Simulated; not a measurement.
# CH2FNSi: a spread of methods and bases

How do the results and run time of CH2FNSi respond when the settings are drawn wide?

Program: an electronic-structure code, Gaussian basis. Level of theory: the settings change from run to run. These are calculated values, not measurements.

**1. The molecule**

The geometry comes from an earlier relaxation with PBE0-D4 in a triple-zeta def2 set; it is a stationary point.

SMILES `F[SiH]1C=N1`, 6 atoms, charge 0, spin multiplicity 1.

Atoms are counted from 1 here; the program's logs count them from 0.

Bond lengths: F1–Si2 1.587 Å, Si2–C3 1.754 Å, Si2–N4 1.756 Å, Si2–H5 1.466 Å, C3–N4 1.292 Å, C3–H6 1.091 Å. Angles: F1–Si2–C3 122.5°, F1–Si2–N4 118.9°, F1–Si2–H5 108.3°, C3–Si2–N4 43.2°, C3–Si2–H5 127.2°, N4–Si2–H5 121.7°, Si2–C3–N4 68.5°, Si2–C3–H6 163.6°, N4–C3–H6 127.8°, Si2–N4–C3 68.3°.

**2. SPW92/6-31++G****

in.yaml reads:

```yaml
crystal:
  periodic: [false, false, false]
  atoms:
    - {symbol: F, position_ang: [1.859255, -0.343984, -0.757272]}
    - {symbol: Si, position_ang: [0.285768, -0.206877, -0.605858]}
    - {symbol: C, position_ang: [-0.466674, 0.494272, 0.814747]}
    - {symbol: N, position_ang: [-0.480569, -0.796516, 0.859993]}
    - {symbol: H, position_ang: [-0.321410, -0.404230, -1.925232]}
    - {symbol: H, position_ang: [-0.834270, 1.193336, 1.567522]}
basis:
  gaussian: {orbitals: "6-31++G**"}
hamiltonian: {xc: {name: SPW92}}
output: {forces: true}
```

Launch:

```
> dft run in.yaml --threads 2 --pin off --events-out ev --progress --plain --max-ram 4352MiB
```

Log:

```text
Functional definition: SPW92
  name "SPW92"
  cite "Dirac, Proc. Camb. Phil. Soc. 26, 376 (1930) doi:10.1017/S0305004100016108"
  cite "Slater, Phys. Rev. 81, 385 (1951) doi:10.1103/PhysRev.81.385"
  cite "Perdew & Wang, Phys. Rev. B 45, 13244 (1992) doi:10.1103/PhysRevB.45.13244"
  exchange = slater_x
  correlation = pw_c
893 factors; their error is unknown
mean field evaluation 1: about -13072.7627 eV, gradient 6.6e1 eV
mean field evaluation 2: about -13014.6222 eV, gradient 1.5e2 eV
mean field evaluation 4: about -13081.6198 eV, gradient 2.6e1 eV
mean field evaluation 8: about -13082.9233 eV, gradient 1.5e-1 eV
mean field evaluation 16: about -13082.8829 eV, gradient 2.4e-4 eV
mean field -13082.88292730 eV, -480.7870796819 hartree, gradient 1.6e-5 eV, S^2 0.000000; 0 other end points of the search recorded, 0 dependent functions left out
the calculation of the forces begins
reference -13082.88299427 eV, -480.7870821427 hartree; 19, 19 occupied and 73, 73 virtual orbitals, 893 factors
Total energy: -13082.88299427 eV, -480.7870821427 hartree
Atom 0 at     1.859255    -0.343984    -0.757272 Å, force     0.906232    -0.087899    -0.017987 eV/Å
Atom 1 at     0.285768    -0.206877    -0.605858 Å, force    -0.437749     0.204514    -0.491007 eV/Å
Atom 2 at    -0.466674     0.494272     0.814747 Å, force     0.017378     0.250231     0.001244 eV/Å
Atom 3 at    -0.480569    -0.796516     0.859993 Å, force    -0.206903    -0.628608     0.413257 eV/Å
Atom 4 at    -0.321410    -0.404230    -1.925232 Å, force    -0.132282    -0.061009    -0.211175 eV/Å
Atom 5 at    -0.834270     1.193336     1.567522 Å, force    -0.146677     0.322772     0.305669 eV/Å
Dipole moment:    -0.174442     0.332130    -0.180182 e Å
```

Run time: 0.9 s. Hardware: 2 threads of Arm Neoverse V1, shared host.

Largest force 0.911 eV/Å, dipole 2.00 D.

**3. wB97M-V/def2-SVP**

in.yaml, as its differences from that of step 2:

```diff
@@ -10,4 +10,4 @@
 basis:
-  gaussian: {orbitals: "6-31++G**"}
-hamiltonian: {xc: {name: SPW92}}
+  gaussian: {orbitals: def2-SVP}
+hamiltonian: {xc: {name: wB97M-V}}
 output: {forces: true}
```

Launched as before.

Log:

```text
Functional definition: wB97M-V
  name "wB97M-V"
  cite "Mardirossian & Head-Gordon, J. Chem. Phys. 144, 214110 (2016) doi:10.1063/1.4952647"
  cite "Becke, J. Chem. Phys. 107, 8554 (1997) doi:10.1063/1.475007"
  cite "Vydrov & Van Voorhis, J. Chem. Phys. 133, 244103 (2010) doi:10.1063/1.3521275"
  # Of w^i u^j: cxij and so on, Table III.
  parameter omega = 0.3/bohr
  parameter cx = 0.15
  parameter cx01 = 1.007
  parameter cx10 = 0.259
  parameter css00 = 0.443
  parameter css04 = -1.437
  parameter css10 = -4.535
  parameter css20 = -3.390
  parameter css43 = 4.278
  parameter cos00 = 1.000
  parameter cos10 = 1.358
  parameter cos20 = 2.924
  parameter cos21 = -8.812
  parameter cos60 = -1.390
  parameter cos61 = 9.142
  parameter b = 6.0
  parameter c = 0.01
  gx(w, u) = 1 - cx + cx01*u + cx10*w
  gss(w, u) = css00 + css04*u^4 + css10*w + css20*w^2 + css43*w^4*u^3
  gos(w, u) = cos00 + cos10*w + (cos20 + cos21*u)*w^2 + (cos60 + cos61*u)*w^6
  exchange = spin_sum(e_x_unif_sr(omega)*gx(b97_w, b97_u_x)) + cx*exact_x_sr(omega) + exact_x_lr(omega)
  correlation = spin_sum(e_c_pw_mod_same_spin*gss(b97_w, b97_u_same))
      + integral(e_c_pw_mod_opposite_spin*gos(b97_w_opposite, b97_u_opposite)) + vv10(b, c)
685 factors; integrals over basis functions are off by at most 1.0e-3 eV
194 factors; integrals over basis functions are off by at most 6.9e-6 eV
mean field evaluation 1: about -13141.0664 eV, gradient 4.3e1 eV
mean field evaluation 2: about -13140.6479 eV, gradient 4.7e1 eV
mean field evaluation 4: about -13144.8878 eV, gradient 2.2e0 eV
mean field evaluation 8: about -13144.9492 eV, gradient 1.4e-1 eV
mean field evaluation 16: about -13144.9493 eV, gradient 1.1e-4 eV
mean field -13144.94930955 eV, -483.0679771593 hartree, gradient 3.3e-5 eV, S^2 0.000000; 0 other end points of the search recorded, 0 dependent functions left out
the calculation of the forces begins
reference -13144.94934150 eV, -483.0679783334 hartree; 19, 19 occupied and 51, 51 virtual orbitals, 685 factors
Total energy: -13144.94934150 eV, -483.0679783334 hartree
Atom 0 at     1.859255    -0.343984    -0.757272 Å, force     1.120323    -0.098040    -0.126132 eV/Å
Atom 1 at     0.285768    -0.206877    -0.605858 Å, force    -0.895930     0.068100    -0.388022 eV/Å
Atom 2 at    -0.466674     0.494272     0.814747 Å, force     0.007162     0.077266     0.011190 eV/Å
Atom 3 at    -0.480569    -0.796516     0.859993 Å, force    -0.139247    -0.242801     0.260591 eV/Å
Atom 4 at    -0.321410    -0.404230    -1.925232 Å, force     0.028757     0.007024     0.026198 eV/Å
Atom 5 at    -0.834270     1.193336     1.567522 Å, force    -0.121065     0.188452     0.216177 eV/Å
Dipole moment:    -0.131682     0.315651    -0.209901 e Å
```

Run time: 5.5 s. Hardware: 2 threads of Arm Neoverse V1, shared host.

Largest force 1.132 eV/Å, dipole 1.93 D.

**4. B97/def2-TZVPD**

This run has coordinates scaled by 0.96.

in.yaml reads:

```yaml
crystal:
  periodic: [false, false, false]
  atoms:
    - {symbol: F, position_ang: [1.784884, -0.330225, -0.726981]}
    - {symbol: Si, position_ang: [0.274337, -0.198602, -0.581623]}
    - {symbol: C, position_ang: [-0.448007, 0.474501, 0.782157]}
    - {symbol: N, position_ang: [-0.461346, -0.764655, 0.825593]}
    - {symbol: H, position_ang: [-0.308553, -0.388061, -1.848223]}
    - {symbol: H, position_ang: [-0.800899, 1.145602, 1.504821]}
basis:
  gaussian: {orbitals: def2-TZVPD}
hamiltonian: {xc: {name: B97}}
output: {forces: true}
```

The command is unchanged.

Log:

```text
Functional definition: B97
  name "B97"
  cite "Becke, J. Chem. Phys. 107, 8554 (1997) doi:10.1063/1.475007"
  parameter cx = 0.1943
  parameter cx0 = 0.8094
  parameter cx1 = 0.5073
  parameter cx2 = 0.7481
  parameter css0 = 0.1737
  parameter css1 = 2.3487
  parameter css2 = -2.4868
  parameter cos0 = 0.9454
  parameter cos1 = 0.7471
  parameter cos2 = -4.5961
  exchange = spin_sum(e_x_unif_s*poly(b97_u_x, cx0, cx1, cx2)) + cx*exact_x
  correlation = spin_sum(e_c_pw_same_spin*poly(b97_u_same, css0, css1, css2))
      + integral(e_c_pw_opposite_spin*poly(b97_u_opposite, cos0, cos1, cos2))
941 factors; their error is unknown
mean field evaluation 1: about -13145.7212 eV, gradient 6.2e1 eV
mean field evaluation 2: about -13129.1970 eV, gradient 1.0e2 eV
mean field evaluation 4: about -13152.9790 eV, gradient 1.0e1 eV
mean field evaluation 8: about -13153.1552 eV, gradient 2.1e-1 eV
mean field evaluation 16: about -13153.1619 eV, gradient 1.5e-4 eV
mean field -13153.16192397 eV, -483.3697851726 hartree, gradient 2.7e-5 eV, S^2 0.000000; 0 other end points of the search recorded, 0 dependent functions left out
the calculation of the forces begins
reference -13153.16195374 eV, -483.3697862666 hartree; 19, 19 occupied and 156, 156 virtual orbitals, 941 factors
Total energy: -13153.16195374 eV, -483.3697862666 hartree
Atom 0 at     1.784884    -0.330225    -0.726981 Å, force     3.084320    -0.278607    -0.318145 eV/Å
Atom 1 at     0.274337    -0.198602    -0.581623 Å, force    -0.597079     0.098615    -2.010856 eV/Å
Atom 2 at    -0.448007     0.474501     0.782157 Å, force    -0.481115     3.645326     0.676536 eV/Å
Atom 3 at    -0.461346    -0.764655     0.825593 Å, force    -0.847265    -4.414088     1.628967 eV/Å
Atom 4 at    -0.308553    -0.388061    -1.848223 Å, force    -0.580060    -0.185941    -1.171429 eV/Å
Atom 5 at    -0.800899     1.145602     1.504821 Å, force    -0.578801     1.134694     1.194927 eV/Å
Dipole moment:    -0.091070     0.309013    -0.187006 e Å
```

Run time: 7 s. Hardware: 2 threads of Arm Neoverse V1, shared host; peak memory 0.38 GiB.

Largest force 4.781 eV/Å, dipole 1.79 D.

**5. B3LYP/def2-TZVP**

Options: D3(BJ) dispersion.

in.yaml reads:

```yaml
crystal:
  periodic: [false, false, false]
  atoms:
    - {symbol: F, position_ang: [1.859255, -0.343984, -0.757272]}
    - {symbol: Si, position_ang: [0.285768, -0.206877, -0.605858]}
    - {symbol: C, position_ang: [-0.466674, 0.494272, 0.814747]}
    - {symbol: N, position_ang: [-0.480569, -0.796516, 0.859993]}
    - {symbol: H, position_ang: [-0.321410, -0.404230, -1.925232]}
    - {symbol: H, position_ang: [-0.834270, 1.193336, 1.567522]}
basis:
  gaussian: {orbitals: def2-TZVP}
hamiltonian: {xc: {name: B3LYP}, dispersion: d3bj}
output: {forces: true}
```

Launched as before.

Log:

```text
Functional definition: B3LYP
  name "B3LYP"
  cite "Stephens, Devlin, Chabalowski & Frisch, J. Phys. Chem. 98, 11623 (1994) doi:10.1021/j100096a001"
  cite "Becke, Phys. Rev. A 38, 3098 (1988) doi:10.1103/PhysRevA.38.3098"
  cite "Lee, Yang & Parr, Phys. Rev. B 37, 785 (1988) doi:10.1103/PhysRevB.37.785"
  cite "Vosko, Wilk & Nusair, Can. J. Phys. 58, 1200 (1980) doi:10.1139/p80-159"
  parameter a0 = 0.2
  parameter ax = 0.72
  parameter ac = 0.81
  exchange = (1 - a0 - ax)*slater_x + ax*b88_x + a0*exact_x
  correlation = (1 - ac)*vwn_rpa_c + ac*lyp_c
840 factors; their error is unknown
mean field evaluation 1: about -13149.3857 eV, gradient 6.2e1 eV
mean field evaluation 2: about -13128.3927 eV, gradient 1.1e2 eV
mean field evaluation 4: about -13156.6909 eV, gradient 1.2e1 eV
mean field evaluation 8: about -13156.9439 eV, gradient 4.7e-2 eV
mean field evaluation 16: about -13156.9761 eV, gradient 2.8e-5 eV
mean field -13156.97606356 eV, -483.5099522172 hartree, gradient 2.8e-5 eV, S^2 0.000000; 0 other end points of the search recorded, 0 dependent functions left out
the calculation of the forces begins
reference -13156.97628255 eV, -483.5099602648 hartree; 19, 19 occupied and 123, 123 virtual orbitals, 840 factors
Total energy: -13157.16632920 eV, -483.5169443505 hartree
Atom 0 at     1.859255    -0.343984    -0.757272 Å, force     0.208752    -0.018597    -0.026819 eV/Å
Atom 1 at     0.285768    -0.206877    -0.605858 Å, force    -0.160360    -0.002455    -0.224726 eV/Å
Atom 2 at    -0.466674     0.494272     0.814747 Å, force    -0.059221     0.159037     0.106925 eV/Å
Atom 3 at    -0.480569    -0.796516     0.859993 Å, force    -0.045830    -0.126568     0.085053 eV/Å
Atom 4 at    -0.321410    -0.404230    -1.925232 Å, force     0.043084     0.012734     0.086367 eV/Å
Atom 5 at    -0.834270     1.193336     1.567522 Å, force     0.013575    -0.024151    -0.026801 eV/Å
Dipole moment:    -0.135877     0.327860    -0.206970 e Å
```

Run time: 2.1 s. Hardware: 2 threads of Arm Neoverse V1, shared host.

Largest force 0.276 eV/Å, dipole 1.97 D.

**6. r2SCAN0/STO-3G**

This run has atoms shaken by 0.03 Å, high accuracy, the search for lower states set to off.

in.yaml reads:

```yaml
crystal:
  periodic: [false, false, false]
  atoms:
    - {symbol: F, position_ang: [1.883832, -0.322920, -0.755759]}
    - {symbol: Si, position_ang: [0.259802, -0.200240, -0.614800]}
    - {symbol: C, position_ang: [-0.478362, 0.495908, 0.816568]}
    - {symbol: N, position_ang: [-0.469068, -0.826595, 0.881722]}
    - {symbol: H, position_ang: [-0.321790, -0.397489, -1.937064]}
    - {symbol: H, position_ang: [-0.829379, 1.209260, 1.544617]}
basis:
  gaussian: {orbitals: STO-3G}
hamiltonian: {xc: {name: r2SCAN0}}
accuracy: high
scf: {lower_state_search: off}
```

Same command.

Log:

```text
Functional definition: r2SCAN0
  name "r2SCAN0"
  cite "Bursch, Neugebauer, Ehlert & Grimme, J. Chem. Phys. 156, 134105 (2022) doi:10.1063/5.0086040"
  cite "Furness, Kaplan, Ning, Perdew & Sun, J. Phys. Chem. Lett. 11, 8208 (2020) doi:10.1021/acs.jpclett.0c02405"
  cite "Furness, Kaplan, Ning, Perdew & Sun, J. Phys. Chem. Lett. 11, 9248 (2020) doi:10.1021/acs.jpclett.0c03077"
  parent r2scan
  parameter a = 0.25
  parameter k0 = 0.174
  parameter k1 = 0.065
  parameter a1 = 4.9479
  exchange = (1 - a)*r2scan_x(k0 = k0, k1 = k1, a1 = a1) + a*exact_x
  correlation = r2scan_c
these checks for a lower state are left out or cut short: stability, starts, cluster_reference, orbital_swaps, neighbouring_geometries, increment
517 factors; integrals over basis functions are off by at most 2.8e-8 eV
mean field evaluation 1: about -12982.6499 eV, gradient 3.1e1 eV
mean field evaluation 2: about -12978.4808 eV, gradient 5.0e1 eV
mean field evaluation 4: about -12985.9636 eV, gradient 1.3e0 eV
mean field evaluation 8: about -12985.9256 eV, gradient 4.0e-2 eV
mean field evaluation 16: about -12985.9256 eV, gradient 4.5e-7 eV
mean field -12985.92558108 eV, -477.2239629282 hartree, gradient 1.9e-8 eV, S^2 0.000000; 0 other end points of the search recorded, 0 dependent functions left out
reference -12985.92558136 eV, -477.2239629384 hartree; 19, 19 occupied and 7, 7 virtual orbitals, 517 factors
Total energy: -12985.92558136 eV, -477.2239629384 hartree
Checks for a lower state left out: stability, starts, cluster_reference, orbital_swaps, neighbouring_geometries, increment
```

Run time: 1.7 s. Hardware: 2 threads of Arm Neoverse V1, shared host.

(Part 1 of 2 ends here.)
